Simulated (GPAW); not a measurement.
In3Cu, 4 atoms in the cell. It takes space group Pm-3m (No. 221, cubic). Conventional cell: a = 4.483 Å, b = 4.483 Å, c = 4.483 Å, α = 90.00°, β = 90.00°, γ = 90.00°. Around In (site symmetry 4/mmm) lie 8 In at 3.17 Å and 4 Cu at 3.17 Å. Cu (site symmetry m-3m) is surrounded by 12 In at 3.17 Å. The cell comes from a database or a generator and needn't be the stable form of this composition.

| Property | Result |
| --- | --- |
| Program | GPAW 26.7.0 |
| Task | equation of state |
| Functional | LDA |
| Potentials or basis | the program's PAW data sets (release 1.2.1) made for this functional |
| Cutoff | 600 eV |
| Basis | pw |
| k mesh | 6 × 6 × 6 |
| Occupations | fermi-dirac, width 0.05 eV |
| Spin | no spin polarisation |
| Maxiter | 150 |
| Eos scales | [0.94, 0.96, 0.98, 1.0, 1.02, 1.04, 1.06] |

Potentials or basis: the program's PAW data sets (release 1.2.1) made for this functional, pw.

Launch:

```sh
$ OMP_NUM_THREADS=1 python run.py
```

Hardware: 1 thread of Arm Neoverse V2, with other jobs on the host.

Question: Estimate the wall time of this run.

Answer: Run time: 5 min on 1 thread of Arm Neoverse V2, with other jobs on the host, peak memory 0.41 GiB. Counts: scf iterations 82, plane waves 2872, bands 41, k points 20.
